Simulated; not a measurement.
# HfO2: field gradients as cell or settings change, part 2 of 4

More tests of how the quadrupolar parameters of HfO2 respond to changes of cell, atoms or settings. The cell is an entry of the Crystallography Open Database (COD). Its positions were relaxed in an earlier run. Planned: z stretched by -3 %, ions relaxed; z stretched by -2 %, ions relaxed; z stretched by -1 %, ions relaxed; z stretched by +1 %, ions relaxed.

DFT, PBE, plane-wave PAW, default files, scalar-relativistic, frozen cores.

### Step 3. Z stretched by -2 %, ions relaxed

input.yaml: that of step 2 with these lines changed.

```diff
@@ -4,3 +4,3 @@
     - [0.0, 5.1857, 0.0]
-    - [-0.8586630598, 0.0, 5.0574511264]
+    - [-0.8586630598, 0.0, 5.1095897978]
   atoms:
```

Run with:

```bash
> dft run input.yaml --threads 4 --pin off --max-ram 8192MiB --backend cpu --events-out ev --progress --plain --runs-dir out
```

Log:

```text
Warning: output.stress: scf.convergence.dr2_threshold = 1e-7 eV (the SCF's general default) is looser than the 1.2e-9 eV advised for a printed stress (1e-10 eV for each atom of the cell: 12). What an SCF threshold leaves in a stress goes as its square root, and in the free energy as the threshold itself, and one threshold admits the most on a small cell: of the crystals measured, under no hybrid functional and no lock of the moments, on runs that ended without the residual-converged pass, on stresses that held no estimate of that error, the worst erred by over 100 MPa in a component at 1e-7 eV an atom and by under 5 at 1e-10. Every solve of this run answers to scf.convergence.dr2_threshold, and the tensor of one is reported: a single SCF on the reported geometry and on this run's grids (its basis.xc_grid and basis.ecutrho_ratio typed), with scf.convergence.dr2_threshold at 1.2e-9 eV or tighter, prints it and tightens no other solve. Else set scf.convergence.dr2_threshold to 1.2e-9 eV or tighter. The threshold is an SCF's pass mark: one that does not reach it within its budget of iterations ends unconverged, or closes short of it on a stop that the run arms, and scf.convergence.dr2_threshold's page says what that costs each kind of run
Warning: RAYON_NUM_THREADS=4 ignored (pool sized by the plan → 4); use --threads N
Hf: output.efg is read without spin–orbit coupling, which moves field gradients at and beside such atoms by some per cent and up to a factor of two; PAW files take it under magnetization.noncollinear and magnetization.spin_orbit
Engine: dft, x86_64-unknown-linux-gnu
Pseudopotentials: kind: paw
Pseudopotential: Hf, paw, valence charge 26, recommended cutoff 420 eV (normal), Hf.paw
Pseudopotential: O, paw, valence charge 6, recommended cutoff 420 eV (normal), O.paw
Functional definition: PBE
  parameter kappa = 0.804
  parameter beta = 0.06672455060314922
  exchange = pbe_x(kappa = kappa, mu = beta*pi^2/3)
  correlation = pbe_c(beta = beta)
Crystal: 12 atoms, lattice volume = 135.611 Å³
Basis set: ecut = 420 eV, 2651 PW (Γ), exchange–correlation on 72×72×72 points (8 copies of the dense FFT grid, shifted against one another)
Bands: 92, of which v1, the nominal top of the filled ones, is band 76 counted from 1 (75 counted from 0)
Symmetry: 4 space group operations
Space group: P21/c (ITA 14), of the structure as read, at distance tolerance 5.1e-5 Å
k-points: 80 of 216
Non-local potential: Hf, projectors of the file, l = 0: 3, l = 1: 2, l = 2: 2, l = 3: 3
Non-local potential: O, projectors of the file, l = 0: 2, l = 1: 2, l = 2: 1
PAW form: soft (Blöchl's): semilocal exchange-correlation on the pseudo side does not see the compensation charge
PAW one-centre angular grid: Hf, 590 points (default); XC on 64 Gauss nodes
PAW one-centre angular grid: O, 110 points (default); XC on 64 Gauss nodes
Initial density: superposition of atomic densities (neutral atoms: chi_scale 0, normalization atom), corrected by the library's trained network
Initial wavefunctions: pseudopotential atomic-orbital guess
Functional: x = pbe(κ = 0.804, μ = 0.2195149727645171), c = pbe(β = 0.06672455060314922)
SCF iter   1: F=—  HF=-67446.506856 eV  |F-HF|=—  |Δ(HF+E_count)|=         —  Δρ=3.02e-3  dr2=5.26e-3  ethr=1.77e-3  ⟨swp⟩=6.0  Hψ=22788  notcnv=0  defer=370
preconditioner: auto → Resta (q_TF=auto, 2.781 Å⁻¹)  ε∞=5.4  [insulator: Δε(μ)=4.099 eV  Ē_g=18.290 eV  σ=0.020 eV  W_gap=1.00  n_scr=52 (ndim 8)  ℏωp=38.3 eV  f_vac=0.071  D(μ)=0.00/eV (n_scr^D=0)  ε∞_Penn≈5.4]
SCF iter   2: F=—  HF=-67446.507813 eV  |F-HF|=—  |Δ(HF+E_count)|=   9.57e-4  Δρ=1.53e-3  dr2=1.14e-3  ethr=3.46e-6  ⟨swp⟩=2.0  Hψ=14024  notcnv=0  defer=752
SCF iter   3: F=—  HF=-67446.508544 eV  |F-HF|=—  |Δ(HF+E_count)|=   7.31e-4  Δρ=5.41e-4  dr2=2.67e-4  ethr=7.49e-7  ⟨swp⟩=2.0  Hψ=11286  notcnv=0  defer=752
SCF iter   4: F=—  HF=-67446.508641 eV  |F-HF|=—  |Δ(HF+E_count)|=   9.70e-5  Δρ=1.17e-4  dr2=1.72e-5  ethr=1.76e-7  ⟨swp⟩=2.0  Hψ=11396  notcnv=0  defer=752
iter 5 did not close the SCF: its close was put off for the readings that it lacked (scf_convergence_deferred on its scf_iter line)
SCF iter   5: F=-67446.508650 eV  HF=-67446.508651 eV  |F-HF|=1.29e-6  |Δ(HF+E_count)|=   9.95e-6  Δρ=6.12e-5  dr2=4.92e-6  ethr=1.13e-8  ⟨swp⟩=2.0  Hψ=11820  notcnv=0  defer=752
SCF iter   6: F=-67446.508651 eV  HF=-67446.508652 eV  |F-HF|=1.96e-7  |Δ(HF+E_count)|=   5.71e-7  Δρ=2.34e-5  dr2=6.64e-7  ethr=3.24e-9  ⟨swp⟩=2.9  Hψ=25369  notcnv=0
SCF 1 converged in 6 iterations: F = -67446.508651 eV  dr2 = 6.64e-7
relax step   1: F+E_penalty+E_count = -67446.50865142 eV  Δ(F+E_penalty+E_count) = +0.000e0 eV  max|allowed force component| = 1.940e-1 eV/Å  Δτ_max = 0.0000 Å  (6 SCF iters, dr2 threshold 1.00e-5 eV, accepted)
Initial density: handed on by an earlier stage of this run
Initial wavefunctions: those handed on with the density
iter 1 solved again at ethr=1.10e-6 eV; its pass at ethr=3.10e-3 eV (dr2=1.68e-3 eV) is discarded
SCF iter   1: F=—  HF=-67446.521458 eV  |F-HF|=—  |Δ(HF+E_count)|=         —  Δρ=1.64e-3  dr2=1.80e-3  ethr=1.10e-6  ⟨swp⟩=2.0  Hψ=19866  notcnv=0  defer=770
preconditioner: auto → Resta (q_TF=auto, 2.781 Å⁻¹)  ε∞=5.4  [insulator: Δε(μ)=4.093 eV  Ē_g=18.285 eV  σ=0.020 eV  W_gap=1.00  n_scr=52 (ndim 8)  ℏωp=38.3 eV  f_vac=0.073  D(μ)=0.00/eV (n_scr^D=0)  ε∞_Penn≈5.4]
SCF iter   2: F=—  HF=-67446.521362 eV  |F-HF|=—  |Δ(HF+E_count)|=   9.56e-5  Δρ=9.44e-4  dr2=6.84e-4  ethr=1.10e-6  ⟨swp⟩=1.0  Hψ=6590  notcnv=0  defer=770
SCF iter   3: F=—  HF=-67446.521412 eV  |F-HF|=—  |Δ(HF+E_count)|=   5.02e-5  Δρ=3.14e-4  dr2=1.07e-4  ethr=4.50e-7  ⟨swp⟩=2.0  Hψ=11069  notcnv=0  defer=770
SCF iter   4: F=—  HF=-67446.521396 eV  |F-HF|=—  |Δ(HF+E_count)|=   1.66e-5  Δρ=6.69e-5  dr2=4.43e-6  ethr=7.05e-8  ⟨swp⟩=2.0  Hψ=11302  notcnv=0  defer=770
SCF iter   5: F=-67446.521398 eV  HF=-67446.521399 eV  |F-HF|=9.39e-7  |Δ(HF+E_count)|=   3.16e-6  Δρ=2.70e-5  dr2=6.95e-7  ethr=1.55e-9  ⟨swp⟩=4.9  Hψ=28737  notcnv=0
SCF 2 converged in 5 iterations: F = -67446.521398 eV  dr2 = 6.95e-7
relax step   2: F+E_penalty+E_count = -67446.52139792 eV  Δ(F+E_penalty+E_count) = -1.275e-2 eV  max|allowed force component| = 9.625e-2 eV/Å  Δτ_max = 0.0236 Å  (5 SCF iters, dr2 threshold 2.35e-6 eV, accepted)
SCF iter   1: F=—  HF=-67446.536701 eV  |F-HF|=—  |Δ(HF+E_count)|=         —  Δρ=5.88e-3  dr2=2.18e-2  ethr=1.57e-4  ⟨swp⟩=4.4  Hψ=16610  notcnv=0  defer=776
preconditioner: auto → Resta (q_TF=auto, 2.781 Å⁻¹)  ε∞=5.4  [insulator: Δε(μ)=4.178 eV  Ē_g=18.278 eV  σ=0.020 eV  W_gap=1.00  n_scr=52 (ndim 8)  ℏωp=38.3 eV  f_vac=0.070  D(μ)=0.00/eV (n_scr^D=0)  ε∞_Penn≈5.4]
SCF iter   2: F=—  HF=-67446.536831 eV  |F-HF|=—  |Δ(HF+E_count)|=   1.30e-4  Δρ=3.32e-3  dr2=8.22e-3  ethr=1.43e-5  ⟨swp⟩=2.0  Hψ=9009  notcnv=0  defer=777
SCF iter   3: F=—  HF=-67446.537742 eV  |F-HF|=—  |Δ(HF+E_count)|=   9.11e-4  Δρ=1.02e-3  dr2=1.13e-3  ethr=5.41e-6  ⟨swp⟩=2.0  Hψ=11566  notcnv=0  defer=777
SCF iter   4: F=—  HF=-67446.537617 eV  |F-HF|=—  |Δ(HF+E_count)|=   1.25e-4  Δρ=2.45e-4  dr2=7.13e-5  ethr=7.43e-7  ⟨swp⟩=2.0  Hψ=11141  notcnv=0  defer=777
SCF iter   5: F=—  HF=-67446.537707 eV  |F-HF|=—  |Δ(HF+E_count)|=   9.00e-5  Δρ=9.07e-5  dr2=8.12e-6  ethr=4.69e-8  ⟨swp⟩=2.0  Hψ=11239  notcnv=0  defer=777
SCF iter   6: F=—  HF=-67446.537711 eV  |F-HF|=—  |Δ(HF+E_count)|=   4.13e-6  Δρ=3.48e-5  dr2=1.48e-6  ethr=5.34e-9  ⟨swp⟩=2.0  Hψ=12345  notcnv=0  defer=777
SCF iter   7: F=-67446.537712 eV  HF=-67446.537712 eV  |F-HF|=5.29e-8  |Δ(HF+E_count)|=   4.79e-7  Δρ=1.72e-5  dr2=4.01e-7  ethr=3.81e-10  ⟨swp⟩=5.0  Hψ=28769  notcnv=0
SCF 3 converged in 7 iterations: F = -67446.537712 eV  dr2 = 4.01e-7
relax step   3: F+E_penalty+E_count = -67446.53771195 eV  Δ(F+E_penalty+E_count) = -1.631e-2 eV  max|allowed force component| = 1.094e-1 eV/Å  Δτ_max = 0.0864 Å  (7 SCF iters, dr2 threshold 5.79e-7 eV, accepted)
[... 7 lines left out ...]
relax step   4: F+E_penalty+E_count = -67446.53614917 eV  Δ(F+E_penalty+E_count) = +1.563e-3 eV  max|allowed force component| = 1.067e-1 eV/Å  Δτ_max = 0.0167 Å  (5 SCF iters, dr2 threshold 2.95e-6 eV, rejected (line search))
SCF iter   1: F=—  HF=-67446.542736 eV  |F-HF|=—  |Δ(HF+E_count)|=         —  Δρ=2.69e-3  dr2=5.50e-3  ethr=1.96e-5  ⟨swp⟩=3.0  Hψ=14940  notcnv=0  defer=770
preconditioner: auto → Resta (q_TF=auto, 2.781 Å⁻¹)  ε∞=5.4  [insulator: Δε(μ)=4.182 eV  Ē_g=18.277 eV  σ=0.020 eV  W_gap=1.00  n_scr=52 (ndim 8)  ℏωp=38.3 eV  f_vac=0.069  D(μ)=0.00/eV (n_scr^D=0)  ε∞_Penn≈5.4]
SCF iter   2: F=—  HF=-67446.541374 eV  |F-HF|=—  |Δ(HF+E_count)|=   1.36e-3  Δρ=1.33e-3  dr2=1.13e-3  ethr=3.62e-6  ⟨swp⟩=2.0  Hψ=8990  notcnv=0  defer=770
SCF iter   3: F=—  HF=-67446.541068 eV  |F-HF|=—  |Δ(HF+E_count)|=   3.06e-4  Δρ=2.78e-4  dr2=5.75e-5  ethr=7.41e-7  ⟨swp⟩=2.0  Hψ=12860  notcnv=0  defer=770
SCF iter   4: F=—  HF=-67446.541070 eV  |F-HF|=—  |Δ(HF+E_count)|=   1.34e-6  Δρ=9.27e-5  dr2=7.41e-6  ethr=3.78e-8  ⟨swp⟩=2.0  Hψ=11208  notcnv=0  defer=770
SCF iter   5: F=—  HF=-67446.541069 eV  |F-HF|=—  |Δ(HF+E_count)|=   3.04e-7  Δρ=2.31e-5  dr2=5.90e-7  ethr=4.88e-9  ⟨swp⟩=2.0  Hψ=11070  notcnv=0  defer=770
SCF iter   6: F=—  HF=-67446.541069 eV  |F-HF|=—  |Δ(HF+E_count)|=   3.80e-8  Δρ=9.67e-6  dr2=1.18e-7  ethr=6.58e-11  ⟨swp⟩=5.1  Hψ=30166  notcnv=0
SCF iter   7: F=-67446.541069 eV  HF=-67446.541069 eV  |F-HF|=1.07e-8  |Δ(HF+E_count)|=   2.41e-8  Δρ=4.98e-6  dr2=2.96e-8  ethr=6.58e-11  ⟨swp⟩=4.8  Hψ=26666  notcnv=0
SCF 5 converged in 7 iterations: F = -67446.541069 eV  dr2 = 2.96e-8
relax step   5: F+E_penalty+E_count = -67446.54106940 eV  Δ(F+E_penalty+E_count) = -3.357e-3 eV  max|allowed force component| = 1.999e-2 eV/Å  Δτ_max = 0.0074 Å  (7 SCF iters, accepted)
NSCF: frozen V_eff on 80 k-points
the band table was solved once a step of the walk had ended and its energy, with any forces and stress, was formed, with the checks that follow a solve (32934 applications of the Hamiltonian). They found nothing against the state; the energy, forces and stress were not computed again (output.eigenvalues in the input reference)
SCF converged after 7 iterations
Free energy (F): -67446.541069 eV
Harris-Foulkes:  -67446.541069 eV  (|F-HF|=1.07e-8)
Internal energy: -67446.541069 eV  (E = F + TS)
E sigma→0 (E₀):  -67446.541069 eV
Fermi energy:    16.595538 eV
--- Per-component energies (eV) ---
  E_band       = 73.650154
  E_kinetic    = 3095.937774
  E_local      = -24276.050121  (includes V_loc(G=0)·N_el)
  E_nonlocal   = -4586.635679
  E_hartree    = 11126.094486
  E_xc         = -1793.316524
  E_vxc        = -1822.103437  (∫ρ·V_xc dr)
  E_paw        = -28975.781133  (= ΣΔE_a)
  E_vpaw       = 5410.293067  (= ΣTr[D̂ρ^β])
  E_aug_tail   = 0.019747  (compensation charges beyond the density's cutoff)
  E_ewald      = -22036.809619
  E_smearing   = -0.000000  (= −TS)
  E_closure    = -0.000000  (closes the sum)
  Σ components = -67446.541069   (vs F -67446.541069, Δ=0.00e0)
--- Forces (eV/Å), atoms counted from 1 ---
  atom   1  Hf     0.00212396     0.01999068    -0.00662737
  atom   2  Hf    -0.00212396     0.01999068     0.00662737
  atom   3  Hf    -0.00212396    -0.01999068     0.00662737
  atom   4  Hf     0.00212396    -0.01999068    -0.00662737
  atom   5  O      0.00952900     0.00127124    -0.00421734
  atom   6  O     -0.00952900     0.00127124     0.00421734
  atom   7  O     -0.00952900    -0.00127124     0.00421734
  atom   8  O      0.00952900    -0.00127124    -0.00421734
  atom   9  O     -0.00197480     0.00462895     0.00177691
  atom  10  O      0.00197480     0.00462895    -0.00177691
  atom  11  O      0.00197480    -0.00462895    -0.00177691
  atom  12  O     -0.00197480    -0.00462895     0.00177691
  max |Σ_I F_I| component: 3.47e-18 eV/Å
--- Stress (GPa, compression-positive) ---
        6.269709      -0.000000       0.391443
       -0.000000       8.560756      -0.000000
        0.391444      -0.000000       9.584437
  P = ⅓ Tr σ = 8.1383 GPa (81.383 kbar)
--- PAW observables at the nuclei: V_zz in 10²¹ V/m², potentials from the cell's mean, atoms counted from 1 ---
  atom   1  Hf V_zz =   +14.247024   η = 0.0928   by run symmetry: allowed   C_q = +1159.2140 MHz
            electrostatic potential = -14179.959352 V   contact ρ = none
  atom   2  Hf V_zz =   +14.247024   η = 0.0928   by run symmetry: allowed   C_q = +1159.2140 MHz
            electrostatic potential = -14179.959352 V   contact ρ = none
  atom   3  Hf V_zz =   +14.247024   η = 0.0928   by run symmetry: allowed   C_q = +1159.2140 MHz
            electrostatic potential = -14179.959352 V   contact ρ = none
  atom   4  Hf V_zz =   +14.247024   η = 0.0928   by run symmetry: allowed   C_q = +1159.2140 MHz
            electrostatic potential = -14179.959352 V   contact ρ = none
  atom   5  O  V_zz =    -1.431179   η = 0.6293   by run symmetry: allowed   C_q = +0.8852 MHz
            electrostatic potential = -630.399897 V   contact ρ = none
  atom   6  O  V_zz =    -1.431179   η = 0.6293   by run symmetry: allowed   C_q = +0.8852 MHz
            electrostatic potential = -630.399897 V   contact ρ = none
  atom   7  O  V_zz =    -1.431179   η = 0.6293   by run symmetry: allowed   C_q = +0.8852 MHz
            electrostatic potential = -630.399897 V   contact ρ = none
  atom   8  O  V_zz =    -1.431179   η = 0.6293   by run symmetry: allowed   C_q = +0.8852 MHz
            electrostatic potential = -630.399897 V   contact ρ = none
  atom   9  O  V_zz =    -1.609148   η = 0.7872   by run symmetry: allowed   C_q = +0.9953 MHz
            electrostatic potential = -630.906466 V   contact ρ = none
  atom  10  O  V_zz =    -1.609148   η = 0.7872   by run symmetry: allowed   C_q = +0.9953 MHz
            electrostatic potential = -630.906466 V   contact ρ = none
  atom  11  O  V_zz =    -1.609148   η = 0.7872   by run symmetry: allowed   C_q = +0.9953 MHz
            electrostatic potential = -630.906466 V   contact ρ = none
  atom  12  O  V_zz =    -1.609148   η = 0.7872   by run symmetry: allowed   C_q = +0.9953 MHz
            electrostatic potential = -630.906466 V   contact ρ = none
--- Band table (eV; the first three rows and the last of 80) ---
  k-point 0: bands = ["-45.7547", "-45.7331", "-45.7293", "-45.7274", "-14.8910", "-14.8554", "-14.8324", "-14.6184", "-14.5628", "-14.5086", "-14.4907", "-14.4597", "-14.4109", "-14.4087", "-14.3563", "-14.2998", "-3.6608", "-2.3505", "-2.1184", "-2.1024", "-1.6025", "-1.5409", "-1.4036", "-1.3211", "4.3668", "4.3799", "4.3801", "4.3816", "4.3879", "4.3910", "4.3972", "4.3996", "4.4005", "4.4019", "4.4024", "4.4065", "4.4083", "4.4088", "4.4170", "4.4186", "4.4234", "4.4248", "4.4255", "4.4287", "4.4302", "4.4391", "4.4461", "4.4511", "4.4593", "4.4736", "4.4802", "4.5062", "9.0613", "9.0968", "9.6835", "9.9015", "9.9580", "10.3628", "11.1800", "11.3747", "11.3829", "11.6000", "11.7807", "12.0620", "12.3622", "12.5816", "12.6988", "12.7501", "12.8504", "13.4713", "13.4735", "13.5104", "13.8712", "14.1477", "14.3122", "14.4949", "19.0379", "19.7474", "19.8465", "20.1330", "20.2807", "20.5834", "21.0471", "21.1210", "21.3354", "21.3372", "22.0008", "22.1169", "22.4038", "22.6434", "22.9412", "23.2946"]
  k-point 1: bands = ["-45.7531", "-45.7339", "-45.7294", "-45.7282", "-14.8721", "-14.8257", "-14.8165", "-14.6407", "-14.5753", "-14.5047", "-14.4883", "-14.4702", "-14.4140", "-14.4061", "-14.3616", "-14.3295", "-3.5463", "-2.3212", "-2.1454", "-2.1183", "-1.6552", "-1.5458", "-1.4594", "-1.3233", "4.3662", "4.3755", "4.3801", "4.3830", "4.3853", "4.3915", "4.3988", "4.3994", "4.4008", "4.4026", "4.4030", "4.4060", "4.4067", "4.4121", "4.4160", "4.4183", "4.4225", "4.4227", "4.4269", "4.4305", "4.4326", "4.4333", "4.4496", "4.4498", "4.4627", "4.4732", "4.4789", "4.5003", "9.1148", "9.2464", "9.8898", "9.9297", "10.0772", "10.4106", "11.0398", "11.3126", "11.3443", "11.5011", "11.8666", "12.0396", "12.2708", "12.5047", "12.7232", "12.8215", "12.8729", "13.2589", "13.3470", "13.5941", "13.6648", "14.0985", "14.2214", "14.4575", "19.0947", "19.6109", "19.7420", "20.1896", "20.4707", "20.5810", "21.0801", "21.3170", "21.4353", "21.4467", "21.9061", "22.1157", "22.4859", "22.6808", "22.8320", "23.3882"]
  k-point 2: bands = ["-45.7487", "-45.7371", "-45.7295", "-45.7293", "-14.8182", "-14.7767", "-14.7481", "-14.6740", "-14.6451", "-14.5187", "-14.4737", "-14.4720", "-14.4304", "-14.4072", "-14.3856", "-14.3749", "-3.2321", "-2.3806", "-2.2462", "-2.1285", "-1.6842", "-1.5647", "-1.5379", "-1.3698", "4.3647", "4.3686", "4.3826", "4.3831", "4.3847", "4.3933", "4.3940", "4.3968", "4.4035", "4.4035", "4.4045", "4.4074", "4.4077", "4.4094", "4.4129", "4.4168", "4.4209", "4.4250", "4.4251", "4.4270", "4.4378", "4.4421", "4.4474", "4.4559", "4.4663", "4.4711", "4.4751", "4.4854", "9.3023", "9.6640", "9.9045", "10.2384", "10.4907", "10.6836", "10.7010", "10.9808", "11.0989", "11.6832", "11.9096", "11.9261", "12.1666", "12.2150", "12.5343", "12.7197", "12.9039", "13.1168", "13.1653", "13.4193", "13.7322", "14.0331", "14.0543", "14.2978", "19.1697", "19.3921", "19.7623", "19.9661", "20.6468", "20.8031", "21.2187", "21.4116", "21.4993", "21.7628", "22.0407", "22.1739", "22.5059", "22.7672", "23.0147", "23.4143"]
  k-point 79: bands = ["-45.7395", "-45.7395", "-45.7328", "-45.7328", "-14.8738", "-14.8738", "-14.8340", "-14.8340", "-14.4771", "-14.4771", "-14.4168", "-14.4168", "-14.4132", "-14.4132", "-14.3436", "-14.3436", "-2.7462", "-2.7462", "-2.4137", "-2.4137", "-1.4903", "-1.4903", "-1.4095", "-1.4095", "4.3731", "4.3731", "4.3848", "4.3848", "4.3909", "4.3909", "4.3932", "4.3932", "4.4066", "4.4066", "4.4079", "4.4079", "4.4144", "4.4144", "4.4155", "4.4155", "4.4200", "4.4200", "4.4215", "4.4215", "4.4332", "4.4332", "4.4471", "4.4471", "4.4571", "4.4571", "4.4753", "4.4753", "9.9159", "9.9159", "10.1343", "10.1343", "10.5909", "10.5909", "11.0139", "11.0139", "11.6138", "11.6138", "11.7346", "11.7346", "12.2467", "12.2467", "12.2602", "12.2602", "12.9790", "12.9790", "13.3379", "13.3379", "13.4069", "13.4069", "13.8251", "13.8251", "19.3806", "19.3806", "19.9031", "19.9031", "20.1113", "20.1113", "20.7084", "20.7084", "21.7374", "21.7374", "21.8169", "21.8169", "22.9024", "22.9024", "23.6675", "23.6675"]
--- Relaxed structure (5 steps of the walk, 4 accepted, 0 SCFs on fresh bases) ---
  F+E_penalty+E_count = -67446.54106940 eV   max|allowed force component| = 1.999e-2 eV/Å
  atoms:
    - { symbol: Hf, position: [0.27646213211938087, 0.04064731454757188, 0.20789116622138215] }
    - { symbol: Hf, position: [0.723537867880619, 0.5406473145475719, 0.2921088337786178] }
    - { symbol: Hf, position: [0.723537867880619, 0.9593526854524281, 0.7921088337786176] }
    - { symbol: Hf, position: [0.27646213211938087, 0.45935268545242813, 0.707891166221382] }
    - { symbol: O, position: [0.44603716209283006, 0.759161283510377, 0.48433169106550256] }
    - { symbol: O, position: [0.55396283790717, 0.2591612835103769, 0.015668308934497478] }
    - { symbol: O, position: [0.5539628379071699, 0.24083871648962307, 0.5156683089344973] }
    - { symbol: O, position: [0.44603716209283, 0.7408387164896231, 0.9843316910655026] }
    - { symbol: O, position: [0.07869021463838595, 0.3533122370104986, 0.3250240517964569] }
    - { symbol: O, position: [0.921309785361614, 0.8533122370104986, 0.17497594820354306] }
    - { symbol: O, position: [0.9213097853616141, 0.6466877629895015, 0.6749759482035431] }
    - { symbol: O, position: [0.07869021463838594, 0.14668776298950145, 0.8250240517964569] }
--- Löwdin populations: 12 sites ---
  site symbol       q [e]
     0     Hf     24.5890
     1     Hf     24.5890
     2     Hf     24.5890
     3     Hf     24.5890
     4      O      6.6735
     5      O      6.6735
     6      O      6.6735
     7      O      6.6735
     8      O      6.6443
     9      O      6.6443
    10      O      6.6443
    11      O      6.6443
  spilling = 0.002454 (of n_electrons = 152.000000)
```

Run time: 47 s. Hardware: 4 threads of Intel Xeon Platinum 8375C at 2.90GHz (Ice Lake), shared host; peak memory 1.2 GiB.

Step by step:

| step | energy change (eV) | largest force component (eV/Å) |
| --- | --- | --- |
| 1 | 0.0000 | 0.194 |
| 2 | -0.0127 | 0.096 |
| 3 | -0.0291 | 0.109 |
| 4 (rejected) | -0.0275 | 0.107 |
| 5 | -0.0324 | 0.020 |

Largest displacement: 0.111 Å (atom 10 and its like, O); mean 0.046 Å.

At the end: gap on the mesh 4.17 eV, largest force 0.021 eV/Å, pressure 8.1 GPa.

What changed since step 2 (V_zz in 10²¹ V/m²):

| site | atoms | V_zz, step 2 | V_zz, step 3 | η, step 2 | η, step 3 |
| --- | --- | --- | --- | --- | --- |
| Hf | 1, 2, 3, … | 15.24 | 14.25 | 0.08 | 0.09 |
| O5 | 5, 6, 7, … | -1.64 | -1.43 | 0.52 | 0.63 |
| O9 | 9, 10, 11, … | -1.73 | -1.61 | 0.77 | 0.79 |

The sizes of the gradients above 0.15 moved by 7 % in the median, 13 % at the site that moves most (small gradients counted from 0.15; O5, -1.64 to -1.43). With rigid cores the core electrons don't respond to the crystal's field.

(Part 2 of 4 ends here.)
